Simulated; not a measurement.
# KGa3P3S12: from a guess to a relaxed structure, part 2 of 3

Where does this trial cell of KGa3P3S12 go when cell and atoms are let free?

DFT PBE, scalar-relativistic, plane waves, PAW. Earlier steps stand in the parts before.

## 4. Final relaxation

The end of the coarse run is made exact in the group found at a tolerance of 0.06 Å and reduced to its primitive cell.

Input file input.yaml:

```yaml
crystal:
  lattice:
    - [9.2248069424, 0.0, 0.0]
    - [0.0, 9.2248069424, 0.0]
    - [0.0, 0.0, 9.2248069424]
  atoms:
    - { symbol: K, position: [0.5, 0.5, 0.5] }
    - { symbol: Ga, position: [0.0, 0.5, 0.0] }
    - { symbol: Ga, position: [0.5, 0.0, 0.0] }
    - { symbol: Ga, position: [0.0, 0.0, 0.5] }
    - { symbol: P, position: [0.5, 0.0, 0.5] }
    - { symbol: P, position: [0.0, 0.5, 0.5] }
    - { symbol: P, position: [0.5, 0.5, 0.0] }
    - { symbol: S, position: [0.0, 0.5, 0.2693889303] }
    - { symbol: S, position: [0.0, 0.5, 0.7306110697] }
    - { symbol: S, position: [0.7306110697, 0.5, 0.0] }
    - { symbol: S, position: [0.2693889303, 0.5, 0.0] }
    - { symbol: S, position: [0.5, 0.0, 0.2693889303] }
    - { symbol: S, position: [0.5, 0.0, 0.7306110697] }
    - { symbol: S, position: [0.5, 0.7306110697, 0.0] }
    - { symbol: S, position: [0.5, 0.2693889303, 0.0] }
    - { symbol: S, position: [0.7306110697, 0.0, 0.5] }
    - { symbol: S, position: [0.2693889303, 0.0, 0.5] }
    - { symbol: S, position: [0.0, 0.7306110697, 0.5] }
    - { symbol: S, position: [0.0, 0.2693889303, 0.5] }
basis:
  ecutwfc: 420
kpoints:
  mp_grid: { grid: [4, 4, 4] }
hamiltonian:
  xc: pbe
scf:
  occupations: { method: gaussian, width: 0.1 }
output:
  forces: true
  stress: true
  eigenvalues: true
relax:
  adjacent_minimum: "off"
  f_tol: 0.01
  max_steps: 80
  cell: { stress_tol: 0.05 }
```

Started as:

```bash
$ dft run input.yaml --threads 1 --pin off --max-ram 2560MiB --backend cpu --events-out ev --progress --plain --runs-dir out
```

Output:

```text
Warning: RAYON_NUM_THREADS=1 ignored (pool sized by the plan → 1); use --threads N
[... 11 set-up lines as earlier in the session ...]
Crystal: 19 atoms, lattice volume = 785.004 Å³
Basis set: ecut = 420 eV, 15419 PW (Γ), exchange–correlation on 128×128×128 points (8 copies of the dense FFT grid, shifted against one another)
Bands: 87, of which v1, the nominal top of the filled ones, is band 68 counted from 1 (67 counted from 0)
Symmetry: 48 space group operations
Space group: Pm-3m (ITA 221), of the structure as read, at distance tolerance 9.2e-5 Å
k-points: 10 of 64
[... 12 set-up lines as earlier in the session ...]
SCF iter   1: F=—  HF=-25972.176958 eV  |F-HF|=—  |Δ(HF+E_count)|=         —  Δρ=5.35e-3  dr2=2.22e-1  ethr=1.77e-3  ⟨swp⟩=7.5  Hψ=4103  notcnv=0  defer=24
preconditioner: auto → LDOS  [metal: Δε(μ)=0.026 eV  Ē_g=10.724 eV  σ=0.100 eV  W_gap=0.14  n_scr=92 (ndim 8)  ℏωp=15.3 eV  f_vac=0.355  D(μ)=12.75/eV (n_scr^D=80)  β→1.0]
SCF iter   2: F=—  HF=-25972.148443 eV  |F-HF|=—  |Δ(HF+E_count)|=   2.85e-2  Δρ=2.07e-3  dr2=6.00e-2  ethr=1.64e-4  ⟨swp⟩=2.1  Hψ=1748  notcnv=0  defer=111
SCF iter   3: F=—  HF=-25972.135761 eV  |F-HF|=—  |Δ(HF+E_count)|=   1.27e-2  Δρ=6.62e-4  dr2=4.49e-3  ethr=4.45e-5  ⟨swp⟩=2.0  Hψ=1430  notcnv=0  defer=111
SCF iter   4: F=—  HF=-25972.134903 eV  |F-HF|=—  |Δ(HF+E_count)|=   8.58e-4  Δρ=2.01e-4  dr2=9.81e-4  ethr=3.33e-6  ⟨swp⟩=2.8  Hψ=1485  notcnv=0  defer=111
SCF iter   5: F=—  HF=-25972.134761 eV  |F-HF|=—  |Δ(HF+E_count)|=   1.42e-4  Δρ=9.30e-5  dr2=1.51e-4  ethr=7.27e-7  ⟨swp⟩=2.0  Hψ=1365  notcnv=0  defer=111
SCF iter   6: F=—  HF=-25972.134735 eV  |F-HF|=—  |Δ(HF+E_count)|=   2.62e-5  Δρ=3.14e-5  dr2=2.03e-5  ethr=1.12e-7  ⟨swp⟩=2.0  Hψ=1401  notcnv=0  defer=111
SCF iter   7: F=—  HF=-25972.136013 eV  |F-HF|=—  |Δ(HF+E_count)|=   1.28e-3  Δρ=9.76e-6  dr2=1.71e-6  ethr=1.50e-8  ⟨swp⟩=2.0  Hψ=1428  notcnv=0  defer=109
SCF iter   8: F=-25972.136013 eV  HF=-25972.136013 eV  |F-HF|=3.55e-8  |Δ(HF+E_count)|=   1.10e-7  Δρ=2.75e-6  dr2=5.16e-8  ethr=7.41e-11  ⟨swp⟩=13.6  Hψ=5320  notcnv=0
SCF 1 converged in 8 iterations: F = -25972.136013 eV  dr2 = 5.16e-8
relax step   1: F+E_penalty+E_count = -25972.13601308 eV  Δ(F+E_penalty+E_count) = +0.000e0 eV  max|allowed force component| = 9.076e-2 eV/Å  Δτ_max = 0.0000 Å  P = -0.112 GPa  Ω = 785.004 Å³  (8 SCF iters, dr2 threshold 1.00e-7 eV, accepted)
Crystal: 19 atoms, lattice volume = 781.016 Å³
Basis set: ecut = 420 eV, 15275 PW (Γ), exchange–correlation on 128×128×128 points (8 copies of the dense FFT grid, shifted against one another)
Initial density: handed on by an earlier stage of this run
Initial wavefunctions: those handed on with the density
iter 1 solved again at ethr=6.35e-7 eV; its pass at ethr=3.10e-3 eV (dr2=8.57e-4 eV) is discarded
SCF iter   1: F=—  HF=-25972.143550 eV  |F-HF|=—  |Δ(HF+E_count)|=         —  Δρ=3.68e-4  dr2=1.12e-3  ethr=6.35e-7  ⟨swp⟩=3.0  Hψ=3629  notcnv=0
preconditioner: auto → LDOS  [metal: Δε(μ)=0.052 eV  Ē_g=10.751 eV  σ=0.100 eV  W_gap=0.28  n_scr=92 (ndim 8)  ℏωp=15.3 eV  f_vac=0.354  D(μ)=12.04/eV (n_scr^D=56)  β→1.0]
SCF iter   2: F=—  HF=-25972.143436 eV  |F-HF|=—  |Δ(HF+E_count)|=   1.14e-4  Δρ=1.79e-4  dr2=6.39e-4  ethr=6.35e-7  ⟨swp⟩=2.3  Hψ=1542  notcnv=0
SCF iter   3: F=—  HF=-25972.143300 eV  |F-HF|=—  |Δ(HF+E_count)|=   1.37e-4  Δρ=4.63e-5  dr2=2.93e-5  ethr=4.73e-7  ⟨swp⟩=3.0  Hψ=1674  notcnv=0
SCF iter   4: F=—  HF=-25972.144665 eV  |F-HF|=—  |Δ(HF+E_count)|=   1.37e-3  Δρ=1.97e-5  dr2=1.59e-6  ethr=2.17e-8  ⟨swp⟩=2.0  Hψ=1536  notcnv=0
SCF iter   5: F=-25972.144664 eV  HF=-25972.144665 eV  |F-HF|=4.93e-7  |Δ(HF+E_count)|=   7.80e-7  Δρ=5.18e-6  dr2=4.70e-7  ethr=3.81e-10  ⟨swp⟩=8.6  Hψ=4251  notcnv=0
SCF 2 converged in 5 iterations: F = -25972.144664 eV  dr2 = 4.70e-7
relax step   2: F+E_penalty+E_count = -25972.14466420 eV  Δ(F+E_penalty+E_count) = -8.651e-3 eV  max|allowed force component| = 1.031e-1 eV/Å  Δτ_max = 0.0052 Å  P = -0.081 GPa  Ω = 781.016 Å³  energy of the carried Pulay correction = +1.829e-4 eV  (5 SCF iters, dr2 threshold 5.15e-7 eV, accepted)
Crystal: 19 atoms, lattice volume = 671.289 Å³
Basis set: ecut = 420 eV, 13205 PW (Γ), exchange–correlation on 128×128×128 points (8 copies of the dense FFT grid, shifted against one another)
iter 1 solved again at ethr=8.18e-4 eV; its pass at ethr=3.10e-3 eV (dr2=1.10e0 eV) is discarded
SCF iter   1: F=—  HF=-25971.106727 eV  |F-HF|=—  |Δ(HF+E_count)|=         —  Δρ=1.08e-2  dr2=1.10e0  ethr=8.18e-4  ⟨swp⟩=2.9  Hψ=4455  notcnv=0
preconditioner: auto → LDOS  [metal: Δε(μ)=0.037 eV  Ē_g=11.216 eV  σ=0.100 eV  W_gap=0.20  n_scr=92 (ndim 8)  ℏωp=16.5 eV  f_vac=0.308  D(μ)=13.02/eV (n_scr^D=80)  β→1.0]
SCF iter   2: F=—  HF=-25970.943465 eV  |F-HF|=—  |Δ(HF+E_count)|=   1.63e-1  Δρ=5.88e-3  dr2=3.50e-1  ethr=8.17e-4  ⟨swp⟩=4.0  Hψ=1706  notcnv=0
SCF iter   3: F=—  HF=-25970.855878 eV  |F-HF|=—  |Δ(HF+E_count)|=   8.76e-2  Δρ=1.22e-3  dr2=1.42e-2  ethr=2.60e-4  ⟨swp⟩=2.1  Hψ=1730  notcnv=0  defer=107
SCF iter   4: F=—  HF=-25970.851784 eV  |F-HF|=—  |Δ(HF+E_count)|=   4.09e-3  Δρ=4.91e-4  dr2=1.44e-3  ethr=1.05e-5  ⟨swp⟩=2.4  Hψ=1480  notcnv=0  defer=107
SCF iter   5: F=—  HF=-25970.850930 eV  |F-HF|=—  |Δ(HF+E_count)|=   8.54e-4  Δρ=1.15e-4  dr2=6.87e-5  ethr=1.07e-6  ⟨swp⟩=2.0  Hψ=1406  notcnv=0  defer=107
SCF iter   6: F=—  HF=-25970.852344 eV  |F-HF|=—  |Δ(HF+E_count)|=   1.41e-3  Δρ=2.28e-5  dr2=4.00e-6  ethr=5.09e-8  ⟨swp⟩=2.0  Hψ=1368  notcnv=0  defer=107
SCF iter   7: F=-25970.852347 eV  HF=-25970.852347 eV  |F-HF|=3.60e-9  |Δ(HF+E_count)|=   2.67e-6  Δρ=5.12e-6  dr2=1.42e-7  ethr=4.92e-10  ⟨swp⟩=12.9  Hψ=4972  notcnv=0
SCF 3 converged in 7 iterations: F = -25970.852347 eV  dr2 = 1.42e-7
relax step   3: F+E_penalty+E_count = -25970.85234714 eV  Δ(F+E_penalty+E_count) = +1.292e0 eV  max|allowed force component| = 1.035e0 eV/Å  Δτ_max = 0.1525 Å  P = +3.529 GPa  Ω = 671.289 Å³  energy of the carried Pulay correction = +5.609e-3 eV  (7 SCF iters, dr2 threshold 6.65e-7 eV, rejected (line search))
[... 15 lines left out ...]
relax step   4: F+E_penalty+E_count = -25972.15823204 eV  Δ(F+E_penalty+E_count) = -1.357e-2 eV  max|allowed force component| = 1.041e-1 eV/Å  Δτ_max = 0.0088 Å  P = -0.020 GPa  Ω = 774.592 Å³  energy of the carried Pulay correction = +4.795e-4 eV  (10 SCF iters, accepted)
[... 11 lines left out ...]
relax step   5: F+E_penalty+E_count = -25972.13184678 eV  Δ(F+E_penalty+E_count) = +2.639e-2 eV  max|allowed force component| = 6.585e-2 eV/Å  Δτ_max = 0.0446 Å  P = +0.544 GPa  Ω = 743.381 Å³  energy of the carried Pulay correction = +1.956e-3 eV  (6 SCF iters, dr2 threshold 6.78e-7 eV, rejected (line search))
[... 13 lines left out ...]
relax step   6: F+E_penalty+E_count = -25972.17232858 eV  Δ(F+E_penalty+E_count) = -1.410e-2 eV  max|allowed force component| = 1.389e-2 eV/Å  Δτ_max = 0.0271 Å  P = +0.099 GPa  Ω = 760.510 Å³  energy of the carried Pulay correction = +1.138e-3 eV  (8 SCF iters, accepted)
[... 11 lines left out ...]
relax step   7: F+E_penalty+E_count = -25972.17394833 eV  Δ(F+E_penalty+E_count) = -1.620e-3 eV  max|allowed force component| = 2.117e-3 eV/Å  Δτ_max = 0.0052 Å  P = +0.014 GPa  Ω = 764.697 Å³  energy of the carried Pulay correction = +9.411e-4 eV  (6 SCF iters, dr2 threshold 2.43e-8 eV, accepted)
Initial wavefunctions: pseudopotential atomic-orbital guess (no wavefunctions were taken with the density)
iter 1 solved again at ethr=4.94e-7 eV; its pass at ethr=3.10e-3 eV (dr2=6.67e-4 eV) is discarded
SCF iter   1: F=—  HF=-25972.171352 eV  |F-HF|=—  |Δ(HF+E_count)|=         —  Δρ=1.18e-5  dr2=3.31e-7  ethr=4.94e-7  ⟨swp⟩=4.0  Hψ=6775  notcnv=0
eigensolver tolerance schedule: the retry pair's looser diagonalisation over-reported the residual by 2014.07 of it (diagonalisation noise at 0.47 of the residual, at the tolerance the schedule requests for it); recorded, not acted on — ethr = c·dr2/N_el stays at c = 1.0e-1
preconditioner: auto → LDOS  [metal: Δε(μ)=0.055 eV  Ē_g=10.791 eV  σ=0.100 eV  W_gap=0.30  n_scr=92 (ndim 8)  ℏωp=15.5 eV  f_vac=0.349  D(μ)=10.53/eV (n_scr^D=56)  β→1.0]
SCF iter   2: F=—  HF=-25972.173055 eV  |F-HF|=—  |Δ(HF+E_count)|=   1.70e-3  Δρ=9.55e-6  dr2=3.90e-7  ethr=2.45e-10  ⟨swp⟩=3.3  Hψ=2211  notcnv=0
SCF iter   3: F=—  HF=-25972.173054 eV  |F-HF|=—  |Δ(HF+E_count)|=   3.68e-7  Δρ=4.53e-6  dr2=1.37e-7  ethr=2.45e-10  ⟨swp⟩=2.0  Hψ=1526  notcnv=0
SCF iter   4: F=—  HF=-25972.173054 eV  |F-HF|=—  |Δ(HF+E_count)|=   1.18e-7  Δρ=1.38e-6  dr2=1.14e-8  ethr=1.02e-10  ⟨swp⟩=2.0  Hψ=1474  notcnv=0
SCF iter   5: F=—  HF=-25972.173054 eV  |F-HF|=—  |Δ(HF+E_count)|=   1.10e-8  Δρ=1.42e-7  dr2=1.96e-10  ethr=8.46e-12  ⟨swp⟩=2.0  Hψ=1525  notcnv=0
SCF iter   6: F=-25972.173054 eV  HF=-25972.173054 eV  |F-HF|=1.46e-11  |Δ(HF+E_count)|=  1.67e-10  Δρ=2.33e-8  dr2=4.49e-12  ethr=1.00e-12  ⟨swp⟩=8.2  Hψ=3909  notcnv=0
SCF 8 converged in 6 iterations: F = -25972.173054 eV  dr2 = 4.49e-12
relax step   8: F+E_penalty+E_count = -25972.17305419 eV  Δ(F+E_penalty+E_count) = +8.941e-4 eV  max|allowed force component| = 2.111e-3 eV/Å  Δτ_max = 0.0000 Å  P = +0.014 GPa  Ω = 764.697 Å³  stress off target by 1.38e-2 GPa  SCF on the basis re-selected at this cell (its energy is not comparable with the rows above)  (6 SCF iters)
basis re-selected at this cell: Δ(F+E_penalty+E_count) = +8.941e-4 eV, ΔP = -0.000 GPa vs the last step (what re-selecting the basis moved, of the pressure what is left beyond the Pulay correction that the steps carried, after the strain that the cell walked since its last selection, with what the two solves' SCF thresholds leave and, on support functions, any second-order correction that the steps lacked; it is no measure of the basis error at this ecutwfc). This SCF's stress stands 1.38e-2 GPa from its target on what of the cell is left free (relax.cell.stress_tol is 5.00e-2 GPa) and its largest allowed force component is 2.11e-3 eV/Å (relax.f_tol is 1.00e-2 eV/Å): within both
SCF converged after 6 iterations
Free energy (F): -25972.173054 eV
Harris-Foulkes:  -25972.173054 eV  (|F-HF|=1.46e-11)
Internal energy: -25972.120416 eV  (E = F + TS)
E sigma→0 (E₀):  -25972.146735 eV
Entropy (-TS):   -0.052639 eV (-2.770 meV/atom)
Fermi energy:    0.586806 eV
--- Per-component energies (eV) ---
  E_band       = -1056.704706
  E_kinetic    = 2072.668658
  E_local      = -13952.421102  (includes V_loc(G=0)·N_el)
  E_nonlocal   = 1728.164716
  E_hartree    = 5990.162741
  E_xc         = -1676.988662
  E_vxc        = -1548.691258  (∫ρ·V_xc dr)
  E_paw        = -15654.219302  (= ΣΔE_a)
  E_vpaw       = -1336.750876  (= ΣTr[D̂ρ^β])
  E_aug_tail   = -0.000283  (compensation charges beyond the density's cutoff)
  E_ewald      = -4479.487179
  E_smearing   = -0.052639  (= −TS)
  E_closure    = 0.000000  (closes the sum)
  Σ components = -25972.173054   (vs F -25972.173054, Δ=0.00e0)
--- Forces (eV/Å), atoms counted from 1 ---
  atom   1  K      0.00000000     0.00000000    -0.00000000
  atom   2  Ga     0.00000000     0.00000000     0.00000000
  atom   3  Ga     0.00000000    -0.00000000    -0.00000000
  atom   4  Ga    -0.00000000    -0.00000000    -0.00000000
  atom   5  P     -0.00000000     0.00000000     0.00000000
  atom   6  P      0.00000000    -0.00000000     0.00000000
  atom   7  P      0.00000000    -0.00000000    -0.00000000
  atom   8  S     -0.00000000     0.00000000    -0.00211113
  atom   9  S      0.00000000    -0.00000000     0.00211113
  atom  10  S      0.00211113     0.00000000    -0.00000000
  atom  11  S     -0.00211113     0.00000000     0.00000000
  atom  12  S      0.00000000    -0.00000000    -0.00211113
  atom  13  S     -0.00000000     0.00000000     0.00211113
  atom  14  S      0.00000000     0.00211113     0.00000000
  atom  15  S     -0.00000000    -0.00211113    -0.00000000
  atom  16  S      0.00211113    -0.00000000     0.00000000
  atom  17  S     -0.00211113     0.00000000    -0.00000000
  atom  18  S      0.00000000     0.00211113    -0.00000000
  atom  19  S     -0.00000000    -0.00211113     0.00000000
  max |Σ_I F_I| component: 7.23e-18 eV/Å
--- Stress (GPa, compression-positive) ---
        0.013755       0.000000      -0.000000
        0.000000       0.013755       0.000000
       -0.000000       0.000000       0.013755
  P = ⅓ Tr σ = 0.0138 GPa (0.138 kbar)
--- Band table (eV; the first three rows and the last of 10) ---
  k-point 0: bands = ["-31.2767", "-14.7125", "-14.7125", "-14.7125", "-14.5022", "-14.5022", "-14.4847", "-14.3145", "-14.2743", "-14.2743", "-14.1579", "-14.1579", "-14.1579", "-14.1577", "-14.1577", "-14.1577", "-14.1090", "-14.1090", "-14.1090", "-14.0628", "-13.9437", "-13.9437", "-11.9829", "-11.9829", "-11.9829", "-11.9811", "-11.9811", "-11.9811", "-11.2666", "-11.2666", "-10.3883", "-9.2214", "-7.8720", "-7.8720", "-5.1232", "-5.1232", "-5.1232", "-5.0985", "-5.0985", "-5.0985", "-4.4320", "-4.4320", "-3.1041", "-3.1041", "-3.1041", "-2.8529", "-2.3670", "-2.3670", "-2.3670", "-1.7162", "-1.7162", "-1.7162", "-1.1361", "-1.1361", "-1.1361", "-0.6138", "-0.3177", "-0.3177", "-0.3177", "-0.2171", "-0.2171", "-0.2171", "0.0267", "0.0267", "0.0267", "0.7408", "0.7408", "0.7408", "1.2366", "1.2366", "1.6631", "1.6631", "1.6631", "2.7615", "3.4737", "3.4737", "3.7665", "3.7665", "3.7665", "4.3248", "4.3345", "4.3345", "4.3345", "4.5850", "4.5850", "4.5850", "5.4628"]
  k-point 1: bands = ["-31.2767", "-14.7128", "-14.7125", "-14.7125", "-14.4982", "-14.4769", "-14.4547", "-14.3175", "-14.2808", "-14.2727", "-14.1579", "-14.1579", "-14.1579", "-14.1577", "-14.1577", "-14.1577", "-14.1090", "-14.1090", "-14.1090", "-14.0786", "-13.9800", "-13.9712", "-12.0398", "-11.9826", "-11.9826", "-11.9813", "-11.9813", "-11.9761", "-11.2522", "-11.0879", "-10.4801", "-9.0652", "-8.1131", "-7.8362", "-5.7299", "-5.2602", "-5.1184", "-5.1184", "-5.1008", "-5.1008", "-4.2917", "-3.5040", "-3.1410", "-3.1405", "-3.1405", "-2.4112", "-2.4112", "-2.3907", "-2.3664", "-1.7170", "-1.5545", "-1.5545", "-1.1216", "-1.0753", "-0.9821", "-0.9821", "-0.6050", "-0.6050", "-0.2452", "-0.2452", "-0.2169", "-0.1660", "0.0092", "0.0729", "0.0729", "0.3957", "0.7139", "0.7139", "0.7403", "1.3204", "1.7268", "1.7268", "1.8115", "2.4290", "2.8816", "3.4229", "3.7284", "3.7336", "3.7336", "4.0184", "4.3014", "4.3014", "4.4832", "4.4832", "4.9239", "5.2646", "5.4195"]
  k-point 2: bands = ["-31.2767", "-14.7132", "-14.7125", "-14.7125", "-14.4972", "-14.4466", "-14.4088", "-14.3225", "-14.2961", "-14.2705", "-14.1579", "-14.1578", "-14.1578", "-14.1578", "-14.1578", "-14.1577", "-14.1090", "-14.1090", "-14.1090", "-14.1057", "-14.0197", "-13.9913", "-12.0844", "-11.9820", "-11.9820", "-11.9819", "-11.9819", "-11.9698", "-11.2381", "-10.8069", "-10.6881", "-8.7168", "-8.5424", "-7.7938", "-6.0729", "-5.3448", "-5.1099", "-5.1099", "-5.1069", "-5.1069", "-4.2137", "-3.1739", "-3.1739", "-3.1543", "-2.5088", "-2.4504", "-2.4504", "-2.3658", "-1.8354", "-1.7179", "-1.6922", "-1.2782", "-1.2782", "-0.9905", "-0.9905", "-0.8212", "-0.8181", "-0.6618", "-0.6618", "-0.4590", "-0.4590", "-0.2166", "-0.0580", "-0.0399", "0.1131", "0.1131", "0.6908", "0.6908", "0.7398", "1.6104", "1.6815", "1.7892", "1.7892", "1.8476", "3.0474", "3.3584", "3.6950", "3.6950", "3.7302", "3.9535", "4.3304", "4.3304", "4.3420", "4.3420", "4.6446", "5.3768", "5.8513"]
  k-point 9: bands = ["-31.2767", "-14.7130", "-14.7130", "-14.7130", "-14.3289", "-14.3289", "-14.3289", "-14.2760", "-14.2760", "-14.2760", "-14.2131", "-14.2131", "-14.2131", "-14.1578", "-14.1578", "-14.1578", "-14.1578", "-14.1578", "-14.1578", "-14.1091", "-14.1090", "-14.1090", "-12.2798", "-12.2798", "-12.2798", "-11.6102", "-11.6102", "-11.6102", "-10.9400", "-10.9400", "-10.9400", "-8.2120", "-8.2120", "-8.2120", "-6.7455", "-6.7455", "-6.7455", "-3.9580", "-3.9580", "-3.9580", "-3.4866", "-3.0625", "-3.0625", "-2.7616", "-2.5113", "-2.5113", "-2.5113", "-2.3425", "-2.3425", "-1.1621", "-1.1621", "-1.1621", "-0.9047", "-0.9047", "-0.9047", "-0.7425", "-0.7425", "-0.6902", "-0.6902", "-0.6902", "-0.3198", "-0.3198", "-0.3198", "0.0401", "0.0401", "0.3048", "0.3048", "0.3048", "0.6663", "0.6663", "0.6663", "0.6955", "0.9846", "1.1293", "2.3161", "2.3161", "2.8163", "3.8852", "4.2929", "4.2929", "4.8305", "4.8305", "4.8305", "5.6364", "5.6364", "5.6364", "6.3591"]
--- Relaxed structure (7 steps of the walk, 5 accepted, 1 SCFs on fresh bases) ---
  F+E_penalty+E_count = -25972.17305419 eV   max|allowed force component| = 2.111e-3 eV/Å   (the final SCF, on the basis selected at the relaxed cell)
  cell:  # Å, volume = 764.6975 Å³
    - [9.144568599978419, -7.6485499093503504e-34, -2.5679065925163143e-34]
    - [-8.29052655747943e-34, 9.144568599978419, -1.6049416203226965e-35]
    - [-2.5679065925163143e-34, -1.6049416203226965e-35, 9.144568599978419]
  atoms:
    - { symbol: K, position: [0.5, 0.5, 0.5] }
    - { symbol: Ga, position: [-2.4743400091680627e-20, 0.5, -4.948680018336136e-20] }
    - { symbol: Ga, position: [0.5, 9.897360036672274e-21, -4.948680018336136e-20] }
    - { symbol: Ga, position: [-2.4743400091680627e-20, 9.897360036672208e-21, 0.5] }
    - { symbol: P, position: [0.5, 9.897360036672212e-21, 0.5] }
    - { symbol: P, position: [-2.4743400091680528e-20, 0.5, 0.5] }
    - { symbol: P, position: [0.5, 0.5, -4.9486800183361345e-20] }
    - { symbol: S, position: [-2.474340009168069e-20, 0.5, 0.26549620080512215] }
    - { symbol: S, position: [-2.4743400091680727e-20, 0.5, 0.7345037991948777] }
    - { symbol: S, position: [0.7345037991948777, 0.5, -4.9486800183361345e-20] }
    - { symbol: S, position: [0.26549620080512215, 0.5, -4.948680018336135e-20] }
    - { symbol: S, position: [0.5, 9.897360036672223e-21, 0.26549620080512215] }
    - { symbol: S, position: [0.5, 9.897360036672223e-21, 0.7345037991948777] }
    - { symbol: S, position: [0.5, 0.7345037991948777, -4.948680018336134e-20] }
    - { symbol: S, position: [0.5, 0.26549620080512215, -4.9486800183361345e-20] }
    - { symbol: S, position: [0.7345037991948777, 9.897360036672266e-21, 0.5] }
    - { symbol: S, position: [0.26549620080512215, 9.897360036672287e-21, 0.5] }
    - { symbol: S, position: [-2.474340009168066e-20, 0.7345037991948777, 0.5] }
    - { symbol: S, position: [-2.4743400091680712e-20, 0.26549620080512215, 0.5] }
```

Run time: 6.6 min. Hardware: 1 thread of Arm Neoverse V2, shared host; peak memory 1.1 GiB.

Step by step:

```
step  E - E(step 1) (eV/cell)  largest force component (eV/Å)  pressure (GPa)  volume (Å³)
   1                   0.0000                          0.0908           -0.11       785.00
   2                  -0.0087                          0.1031           -0.08       781.02
   3                   1.2837                          1.0346            3.53       671.29
   4                  -0.0222                          0.1041           -0.02       774.59
   5                   0.0042                          0.0659            0.54       743.38
   6                  -0.0363                          0.0139            0.10       760.51
   7                  -0.0379                          0.0021            0.01       764.70
   8                  -0.0370                          0.0021            0.01       764.70
```

Step 1 is the start. Step 8 repeats the geometry before it on a plane-wave basis chosen anew for that cell, so its energy need not be comparable with the rows above. Steps 3, 5 were tried and not accepted.

|  | before | after | change |
| --- | --- | --- | --- |
| a (Å) | 9.225 | 9.145 | -0.9 % |
| b (Å) | 9.225 | 9.145 | -0.9 % |
| c (Å) | 9.225 | 9.145 | -0.9 % |
| volume (Å³/atom) | 41.32 | 40.25 | -2.6 % |
| shortest distance (Å) | 2.127 | 2.144 | +0.8 % |
| space group (0.01 Å) | Pm-3m | Pm-3m | same |

Forces and stress were held to the start's 48 operations: a distortion of lower symmetry was not tested.

(Continued in part 3 of 3.)
